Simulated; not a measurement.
# BN: relaxing cell and atoms and phonons

The task, for BN: 2 runs in a chain (relaxing cell and atoms and phonons).

The COD entry's cell or inner coordinates are ideal or old and differ from later refinements, so a difference from it is no clean test against experiment.

Program: an electronic-structure code. Level of theory: DFT PBE+D3(BJ), scalar-relativistic, plane waves, PAW. These are calculated values, not measurements.

**Experimental background.**

“Growth of hexagonal BN crystals by traveling-solvent floating zone”, 2024, arxiv:2412.17195 reports, for a bulk crystal of BN at 295 K: Raman line 1365.46 ± 0.04 cm⁻¹.

The runs below are set against these values where they give the same quantity.

### Step 1. Starting point

It takes space group P6_3/mmc (No. 194, hexagonal). Conventional cell: a = 2.498 Å, b = 2.498 Å, c = 6.636 Å, α = 90.00°, β = 90.00°, γ = 120.00°. B (site symmetry -6m2) has 3 N at 1.44 Å as nearest neighbours. N (site symmetry -6m2) is surrounded by 3 B at 1.44 Å.

Structure file:

```
CELL_PARAMETERS angstrom
2.49824 0.00000 0.00000
-1.24912 2.16354 0.00000
0.00000 0.00000 6.63570
ATOMIC_POSITIONS crystal
B 0.33333 0.66667 0.25000
B 0.66667 0.33333 0.75000
N 0.33333 0.66667 0.75000
N 0.66667 0.33333 0.25000
```

The structure rests on an entry of the Crystallography Open Database; cell or positions may have been set otherwise for this series.

### Step 2. Relaxing cell and atoms: BN, no spin, 8 GPa

Contents of input.yaml:

```yaml
crystal:
  lattice:
    - [2.49824, 0.0, 0.0]
    - [-1.24912, 2.1635393048, 0.0]
    - [0.0, 0.0, 6.6357]
  atoms:
    - { symbol: B, position: [0.3333333333, 0.6666666667, 0.25] }
    - { symbol: B, position: [0.6666666667, 0.3333333333, 0.75] }
    - { symbol: "N", position: [0.3333333333, 0.6666666667, 0.75] }
    - { symbol: "N", position: [0.6666666667, 0.3333333333, 0.25] }
scf:
  occupations: { method: fixed }
output:
  forces: true
  stress: true
hamiltonian:
  xc: pbe
  dispersion: d3bj
kpoints:
  mp_grid: { grid: [12, 12, 4] }
relax:
  f_tol: 0.002
  cell: { stress_tol: 0.02, p_target: 8.0 }
```

Launch:

```console
dft run input.yaml --threads 1 --pin off --max-ram 8192MiB --backend cpu --events-out ev --progress --plain --runs-dir out
```

Log:

```text
Engine: dft, x86_64-unknown-linux-gnu
Pseudopotentials: kind: paw
Pseudopotential: B, paw, valence charge 3, recommended cutoff 420 eV (normal), B.paw
Pseudopotential: N, paw, valence charge 5, recommended cutoff 420 eV (normal), N.paw
Functional definition: PBE
  parameter kappa = 0.804
  parameter beta = 0.06672455060314922
  exchange = pbe_x(kappa = kappa, mu = beta*pi^2/3)
  correlation = pbe_c(beta = beta)
Crystal: 4 atoms, lattice volume = 35.866 Å³
Basis set: ecut = 420 eV, 689 PW (Γ), exchange–correlation on 36×36×90 points (8 copies of the dense FFT grid, shifted against one another)
Bands: 12, of which v1, the nominal top of the filled ones, is band 8 counted from 1 (7 counted from 0)
Symmetry: 24 space group operations
Space group: P63/mmc (ITA 194), of the structure as read, at distance tolerance 3.3e-5 Å
k-points: 57 of 576
Non-local potential: B, projectors of the file, l = 0: 2, l = 1: 2, l = 2: 1
Non-local potential: N, projectors of the file, l = 0: 2, l = 1: 2, l = 2: 1
PAW form: soft (Blöchl's): semilocal exchange-correlation on the pseudo side does not see the compensation charge
PAW one-centre angular grid: B, 110 points (default); XC on 64 Gauss nodes
PAW one-centre angular grid: N, 110 points (default); XC on 64 Gauss nodes
Initial density: superposition of atomic densities (neutral atoms: chi_scale 0, normalization atom), corrected by the library's trained network
Initial wavefunctions: pseudopotential atomic-orbital guess
Functional: x = pbe(κ = 0.804, μ = 0.2195149727645171), c = pbe(β = 0.06672455060314922)
SCF iter   1: F=—  HF=-1085.368210 eV  |F-HF|=—  |Δ(HF+E_count)|=         —  Δρ=1.47e-3  dr2=2.09e-4  ethr=1.77e-3  ⟨swp⟩=5.0  Hψ=3575  notcnv=0  defer=104
preconditioner: auto → none  [insulator: Δε(μ)=4.289 eV  Ē_g=15.892 eV  n_scr=4 (ndim 8)  ℏωp=24.8 eV  f_vac=0.022  ε∞_Penn≈3.4]
SCF iter   2: F=—  HF=-1085.369251 eV  |F-HF|=—  |Δ(HF+E_count)|=   1.04e-3  Δρ=7.41e-4  dr2=4.19e-5  ethr=1.31e-6  ⟨swp⟩=2.3  Hψ=1676  notcnv=0  defer=114
SCF iter   3: F=—  HF=-1085.369556 eV  |F-HF|=—  |Δ(HF+E_count)|=   3.05e-4  Δρ=3.30e-4  dr2=8.79e-6  ethr=2.62e-7  ⟨swp⟩=2.0  Hψ=1221  notcnv=0  defer=108
iter 4 did not close the SCF: its close was put off for the readings that it lacked (scf_convergence_deferred on its scf_iter line)
SCF iter   4: F=-1085.369627 eV  HF=-1085.369627 eV  |F-HF|=3.41e-7  |Δ(HF+E_count)|=   7.07e-5  Δρ=2.37e-5  dr2=6.96e-8  ethr=5.50e-8  ⟨swp⟩=2.0  Hψ=1185  notcnv=0  defer=114
iter 5 did not close the SCF: its close was put off for the readings that it lacked (scf_convergence_deferred on its scf_iter line)
SCF iter   5: F=-1085.369627 eV  HF=-1085.369627 eV  |F-HF|=5.64e-9  |Δ(HF+E_count)|=   3.73e-7  Δρ=4.65e-6  dr2=5.04e-9  ethr=4.35e-10  ⟨swp⟩=2.0  Hψ=1135  notcnv=0  defer=114
SCF iter   6: F=-1085.369627 eV  HF=-1085.369627 eV  |F-HF|=2.29e-10  |Δ(HF+E_count)|=   8.02e-9  Δρ=6.00e-7  dr2=6.98e-11  ethr=3.15e-11  ⟨swp⟩=1.5  Hψ=2093  notcnv=0
SCF 1 converged in 6 iterations: F = -1085.369627 eV  dr2 = 6.98e-11
relax step   1: F+E_penalty+E_count = -1085.36962716 eV  Δ(F+E_penalty+E_count) = +0.000e0 eV  max|allowed force component| = 1.091e-15 eV/Å  Δτ_max = 0.0000 Å  P = +2.349 GPa  Ω = 35.866 Å³  (6 SCF iters, dr2 threshold 1.00e-7 eV, accepted)
Crystal: 4 atoms, lattice volume = 33.955 Å³
Basis set: ecut = 420 eV, 651 PW (Γ), exchange–correlation on 36×36×90 points (8 copies of the dense FFT grid, shifted against one another)
Initial density: handed on by an earlier stage of this run
Initial wavefunctions: those handed on with the density
iter 1 solved again at ethr=1.55e-4 eV; its pass at ethr=3.10e-3 eV (dr2=2.48e-2 eV) is discarded
SCF iter   1: F=—  HF=-1085.366948 eV  |F-HF|=—  |Δ(HF+E_count)|=         —  Δρ=7.57e-3  dr2=2.60e-2  ethr=1.55e-4  ⟨swp⟩=1.0  Hψ=4494  notcnv=0  defer=36
automatic band count: iteration 1 solves 11 bands in place of 12: the levels show a gap, and the empty bands left out lie too high to hold charge; the band table lists the bands solved (type scf.n_extra_bands for more)
preconditioner: auto → none  [insulator: Δε(μ)=4.247 eV  Ē_g=15.257 eV  n_scr=4 (ndim 8)  ℏωp=25.5 eV  f_vac=0.000  ε∞_Penn≈3.8]
SCF iter   2: F=—  HF=-1085.361357 eV  |F-HF|=—  |Δ(HF+E_count)|=   5.59e-3  Δρ=3.65e-3  dr2=3.06e-3  ethr=1.55e-4  ⟨swp⟩=2.0  Hψ=1126  notcnv=0  defer=57
SCF iter   3: F=—  HF=-1085.361286 eV  |F-HF|=—  |Δ(HF+E_count)|=   7.04e-5  Δρ=1.22e-3  dr2=4.85e-4  ethr=1.91e-5  ⟨swp⟩=2.1  Hψ=1121  notcnv=0  defer=57
SCF iter   4: F=—  HF=-1085.361447 eV  |F-HF|=—  |Δ(HF+E_count)|=   1.61e-4  Δρ=3.17e-4  dr2=1.47e-5  ethr=3.03e-6  ⟨swp⟩=2.6  Hψ=1178  notcnv=0  defer=57
SCF iter   5: F=—  HF=-1085.361461 eV  |F-HF|=—  |Δ(HF+E_count)|=   1.39e-5  Δρ=2.01e-5  dr2=1.08e-7  ethr=2.50e-9  ⟨swp⟩=3.4  Hψ=2818  notcnv=0
SCF iter   6: F=-1085.361461 eV  HF=-1085.361461 eV  |F-HF|=1.93e-9  |Δ(HF+E_count)|=   2.83e-9  Δρ=2.57e-6  dr2=1.01e-9  ethr=6.74e-10  ⟨swp⟩=2.3  Hψ=2391  notcnv=0
SCF 2 converged in 6 iterations: F = -1085.361461 eV  dr2 = 1.01e-9
relax step   2: F+E_penalty+E_count = -1085.36146089 eV  Δ(F+E_penalty+E_count) = +8.166e-3 eV  max|allowed force component| = 6.494e-16 eV/Å  Δτ_max = 0.0000 Å  P = +5.189 GPa  Ω = 33.955 Å³  energy of the carried Pulay correction = +7.968e-3 eV  (6 SCF iters, dr2 threshold 4.00e-7 eV, accepted)
Crystal: 4 atoms, lattice volume = 32.148 Å³
Basis set: ecut = 420 eV, 591 PW (Γ), exchange–correlation on 36×36×90 points (8 copies of the dense FFT grid, shifted against one another)
iter 1 solved again at ethr=1.36e-4 eV; its pass at ethr=3.10e-3 eV (dr2=2.18e-2 eV) is discarded
SCF iter   1: F=—  HF=-1085.328132 eV  |F-HF|=—  |Δ(HF+E_count)|=         —  Δρ=7.54e-3  dr2=2.26e-2  ethr=1.36e-4  ⟨swp⟩=1.0  Hψ=4541  notcnv=0  defer=33
automatic band count: iteration 1 solves 11 bands in place of 12: the levels show a gap, and the empty bands left out lie too high to hold charge; the band table lists the bands solved (type scf.n_extra_bands for more)
preconditioner: auto → none  [insulator: Δε(μ)=4.168 eV  Ē_g=15.426 eV  n_scr=4 (ndim 8)  ℏωp=26.2 eV  f_vac=0.000  ε∞_Penn≈3.9]
SCF iter   2: F=—  HF=-1085.324082 eV  |F-HF|=—  |Δ(HF+E_count)|=   4.05e-3  Δρ=3.62e-3  dr2=2.70e-3  ethr=1.36e-4  ⟨swp⟩=2.0  Hψ=1110  notcnv=0  defer=57
SCF iter   3: F=—  HF=-1085.324220 eV  |F-HF|=—  |Δ(HF+E_count)|=   1.38e-4  Δρ=1.30e-3  dr2=4.52e-4  ethr=1.69e-5  ⟨swp⟩=2.1  Hψ=1113  notcnv=0  defer=57
SCF iter   4: F=—  HF=-1085.324416 eV  |F-HF|=—  |Δ(HF+E_count)|=   1.97e-4  Δρ=2.94e-4  dr2=1.15e-5  ethr=2.83e-6  ⟨swp⟩=2.6  Hψ=1180  notcnv=0  defer=57
SCF iter   5: F=—  HF=-1085.324428 eV  |F-HF|=—  |Δ(HF+E_count)|=   1.13e-5  Δρ=1.69e-5  dr2=6.54e-8  ethr=2.50e-9  ⟨swp⟩=3.3  Hψ=2750  notcnv=0
SCF iter   6: F=-1085.324428 eV  HF=-1085.324428 eV  |F-HF|=1.41e-9  |Δ(HF+E_count)|=   1.37e-8  Δρ=2.63e-6  dr2=1.12e-9  ethr=4.09e-10  ⟨swp⟩=2.0  Hψ=2363  notcnv=0
SCF 3 converged in 6 iterations: F = -1085.324428 eV  dr2 = 1.12e-9
relax step   3: F+E_penalty+E_count = -1085.32442784 eV  Δ(F+E_penalty+E_count) = +3.703e-2 eV  max|allowed force component| = 3.030e-16 eV/Å  Δτ_max = 0.0000 Å  P = +7.515 GPa  Ω = 32.148 Å³  energy of the carried Pulay correction = +1.590e-2 eV  (6 SCF iters, dr2 threshold 4.00e-7 eV, accepted)
[... from here on, the SCF cycles and remarks between the steps are left out ...]
relax step   4: F+E_penalty+E_count = -1085.27898953 eV  Δ(F+E_penalty+E_count) = +4.544e-2 eV  max|allowed force component| = 1.481e-15 eV/Å  Δτ_max = 0.0000 Å  P = +8.700 GPa  Ω = 31.029 Å³  energy of the carried Pulay correction = +2.103e-2 eV  (5 SCF iters, dr2 threshold 4.00e-7 eV, accepted)
relax step   5: F+E_penalty+E_count = -1085.29402818 eV  Δ(F+E_penalty+E_count) = -1.504e-2 eV  max|allowed force component| = 2.591e-16 eV/Å  Δτ_max = 0.0000 Å  P = +7.950 GPa  Ω = 31.341 Å³  energy of the carried Pulay correction = +1.960e-2 eV  (5 SCF iters, dr2 threshold 4.00e-7 eV, accepted)
relax step   6: F+E_penalty+E_count = -1085.29419660 eV  Δ(F+E_penalty+E_count) = -1.684e-4 eV  max|allowed force component| = 1.335e-15 eV/Å  Δτ_max = 0.0000 Å  P = +8.000 GPa  Ω = 31.344 Å³  energy of the carried Pulay correction = +1.958e-2 eV  (3 SCF iters, dr2 threshold 1.88e-8 eV, accepted)
relax step   7: F+E_penalty+E_count = -1085.28667231 eV  Δ(F+E_penalty+E_count) = +7.524e-3 eV  max|allowed force component| = 1.692e-15 eV/Å  Δτ_max = 0.0000 Å  P = +7.580 GPa  Ω = 31.344 Å³  stress off target by 6.49e-1 GPa  SCF on the basis re-selected at this cell (its energy is not comparable with the rows above)  (6 SCF iters)
relax step   8: F+E_penalty+E_count = -1085.27759175 eV  Δ(F+E_penalty+E_count) = +9.081e-3 eV  max|allowed force component| = 4.464e-16 eV/Å  Δτ_max = 0.0000 Å  P = +8.019 GPa  Ω = 31.135 Å³  energy of the carried Pulay correction = +9.899e-4 eV  (4 SCF iters, dr2 threshold 4.00e-7 eV, accepted)
relax step   9: F+E_penalty+E_count = -1085.27818172 eV  Δ(F+E_penalty+E_count) = -5.900e-4 eV  max|allowed force component| = 8.697e-16 eV/Å  Δτ_max = 0.0000 Å  P = +7.995 GPa  Ω = 31.148 Å³  energy of the carried Pulay correction = +9.282e-4 eV  (4 SCF iters, dr2 threshold 4.03e-9 eV, accepted)
relax step  10: F+E_penalty+E_count = -1085.27730136 eV  Δ(F+E_penalty+E_count) = +8.804e-4 eV  max|allowed force component| = 8.893e-16 eV/Å  Δτ_max = 0.0000 Å  P = +7.957 GPa  Ω = 31.148 Å³  stress off target by 8.79e-2 GPa  SCF on the basis re-selected at this cell (its energy is not comparable with the rows above)  (5 SCF iters)
relax step  11: F+E_penalty+E_count = -1085.27615590 eV  Δ(F+E_penalty+E_count) = +1.145e-3 eV  max|allowed force component| = 1.776e-15 eV/Å  Δτ_max = 0.0000 Å  P = +7.998 GPa  Ω = 31.122 Å³  energy of the carried Pulay correction = +1.203e-4 eV  (4 SCF iters, dr2 threshold 1.93e-8 eV, accepted)
iter 1 solved again at ethr=8.15e-8 eV; its pass at ethr=3.10e-3 eV (dr2=1.30e-5 eV) is discarded
SCF iter   1: F=—  HF=-1085.276004 eV  |F-HF|=—  |Δ(HF+E_count)|=         —  Δρ=8.54e-6  dr2=4.58e-9  ethr=8.15e-8  ⟨swp⟩=3.2  Hψ=5204  notcnv=0  defer=112
preconditioner: auto → none  [insulator: Δε(μ)=4.113 eV  Ē_g=16.279 eV  n_scr=4 (ndim 8)  ℏωp=26.6 eV  f_vac=0.000  ε∞_Penn≈3.7]
SCF iter   2: F=—  HF=-1085.276010 eV  |F-HF|=—  |Δ(HF+E_count)|=   6.32e-6  Δρ=4.53e-6  dr2=1.82e-9  ethr=2.86e-11  ⟨swp⟩=2.7  Hψ=1243  notcnv=0  defer=50
SCF iter   3: F=—  HF=-1085.276010 eV  |F-HF|=—  |Δ(HF+E_count)|=   3.64e-9  Δρ=1.84e-6  dr2=2.64e-10  ethr=1.14e-11  ⟨swp⟩=2.6  Hψ=1108  notcnv=0  defer=50
SCF iter   4: F=-1085.276010 eV  HF=-1085.276010 eV  |F-HF|=6.37e-12  |Δ(HF+E_count)|=  6.89e-10  Δρ=2.10e-7  dr2=3.58e-12  ethr=1.00e-12  ⟨swp⟩=4.0  Hψ=3274  notcnv=0
SCF 12 converged in 4 iterations: F = -1085.276010 eV  dr2 = 3.58e-12
relax step  12: F+E_penalty+E_count = -1085.27601008 eV  Δ(F+E_penalty+E_count) = +1.458e-4 eV  max|allowed force component| = 1.776e-15 eV/Å  Δτ_max = 0.0000 Å  P = +7.996 GPa  Ω = 31.122 Å³  stress off target by 7.18e-3 GPa  SCF on the basis re-selected at this cell (its energy is not comparable with the rows above)  (4 SCF iters)
basis re-selected at this cell: Δ(F+E_penalty+E_count) = +1.458e-4 eV, ΔP = -0.002 GPa vs the last step (what re-selecting the basis moved, of the pressure what is left beyond the Pulay correction that the steps carried, after the strain that the cell walked since its last selection, with what the two solves' SCF thresholds leave and, on support functions, any second-order correction that the steps lacked; it is no measure of the basis error at this ecutwfc). This SCF's stress stands 7.18e-3 GPa from its target on what of the cell is left free (relax.cell.stress_tol is 2.00e-2 GPa) and its largest allowed force component is 1.78e-15 eV/Å (relax.f_tol is 2.00e-3 eV/Å): within both
SCF converged after 4 iterations
Free energy (F): -1085.276010 eV
Harris-Foulkes:  -1085.276010 eV  (|F-HF|=6.37e-12)
Internal energy: -1085.276010 eV  (E = F + TS)
E sigma→0 (E₀):  -1085.276010 eV
Fermi energy:    6.499793 eV
--- Per-component energies (eV) ---
  E_band       = -12.089454
  E_kinetic    = 369.745947
  E_local      = -570.169245  (includes V_loc(G=0)·N_el)
  E_nonlocal   = 116.144596
  E_hartree    = 174.119700
  E_xc         = -185.331422
  E_vxc        = -230.062249  (∫ρ·V_xc dr)
  E_paw        = -413.904355  (= ΣΔE_a)
  E_vpaw       = -45.988094  (= ΣTr[D̂ρ^β])
  E_aug_tail   = 0.000204  (compensation charges beyond the density's cutoff)
  E_ewald      = -575.211140
  E_disp       = -0.670296  (pairwise vdW)
  E_smearing   = -0.000000  (= −TS)
  E_closure    = 0.000000  (closes the sum)
  Σ components = -1085.276010   (vs F -1085.276010, Δ=0.00e0)
--- Forces (eV/Å), atoms counted from 1 ---
  atom   1  B      0.00000000    -0.00000000    -0.00000000
  atom   2  B      0.00000000     0.00000000     0.00000000
  atom   3  N     -0.00000000    -0.00000000    -0.00000000
  atom   4  N      0.00000000     0.00000000     0.00000000
  max |Σ_I F_I| component: 7.40e-17 eV/Å
--- Stress (GPa, compression-positive) ---
        7.998051      -0.000000       0.000000
        0.000000       7.998051      -0.000000
        0.000000      -0.000000       7.992816
  P = ⅓ Tr σ = 7.9963 GPa (79.963 kbar)
--- Relaxed structure (9 steps of the walk, 9 accepted, 3 SCFs on fresh bases) ---
  F+E_penalty+E_count = -1085.27601008 eV   max|allowed force component| = 1.776e-15 eV/Å   (the final SCF, on the basis selected at the relaxed cell)
  cell:  # Å, volume = 31.1224 Å³
    - [2.490723441333095, 2.7082587966186447e-34, -1.9452920703112615e-34]
    - [-1.2453617206665475, 2.1570297739958604, -5.2055033609748545e-18]
    - [-5.166987395453031e-34, -1.5965579444839164e-17, 5.792834175186959]
  atoms:
    - { symbol: B, position: [0.33333333333333337, 0.6666666666666667, 0.25] }
    - { symbol: B, position: [0.6666666666666667, 0.33333333333333337, 0.75] }
    - { symbol: N, position: [0.33333333333333337, 0.6666666666666667, 0.75] }
    - { symbol: N, position: [0.6666666666666667, 0.33333333333333337, 0.25] }
```

It took 22 s on 1 thread of Intel Xeon at 2.30GHz, shared host; peak memory 0.36 GiB.

Relaxation path:

```csv
step,energy from step 1 (eV/cell),largest force component (eV/Å),pressure (GPa),volume (Å³)
1,0.0000,0.0000,2.35,35.87
2,0.0082,0.0000,5.19,33.95
3,0.0452,0.0000,7.52,32.15
4,0.0906,0.0000,8.70,31.03
5,0.0756,0.0000,7.95,31.34
6,0.0754,0.0000,8.00,31.34
7,0.0830,0.0000,7.58,31.34
8,0.0920,0.0000,8.02,31.13
9,0.0914,0.0000,8.00,31.15
10,0.0923,0.0000,7.96,31.15
11,0.0935,0.0000,8.00,31.12
12,0.0936,0.0000,8.00,31.12
```

Step 1 is the start. Steps 7, 10, 12 each repeat the geometry before them on a plane-wave basis chosen anew, so the energy can jump there without any move.

«Before» is this run's own start.

|  | before | after | change |
| --- | --- | --- | --- |
| a (Å) | 2.498 | 2.491 | -0.3 % |
| b (Å) | 2.498 | 2.491 | -0.3 % |
| c (Å) | 6.636 | 5.793 | -12.7 % |
| volume (Å³/atom) | 8.97 | 7.78 | -13.2 % |
| shortest distance (Å) | 1.442 | 1.438 | -0.3 % |
| space group (0.01 Å) | P6_3/mmc | P6_3/mmc | same |

Forces and stress were held to the start's 24 operations: a distortion of lower symmetry was not tested.

(Part 1 of 2 ends here.)
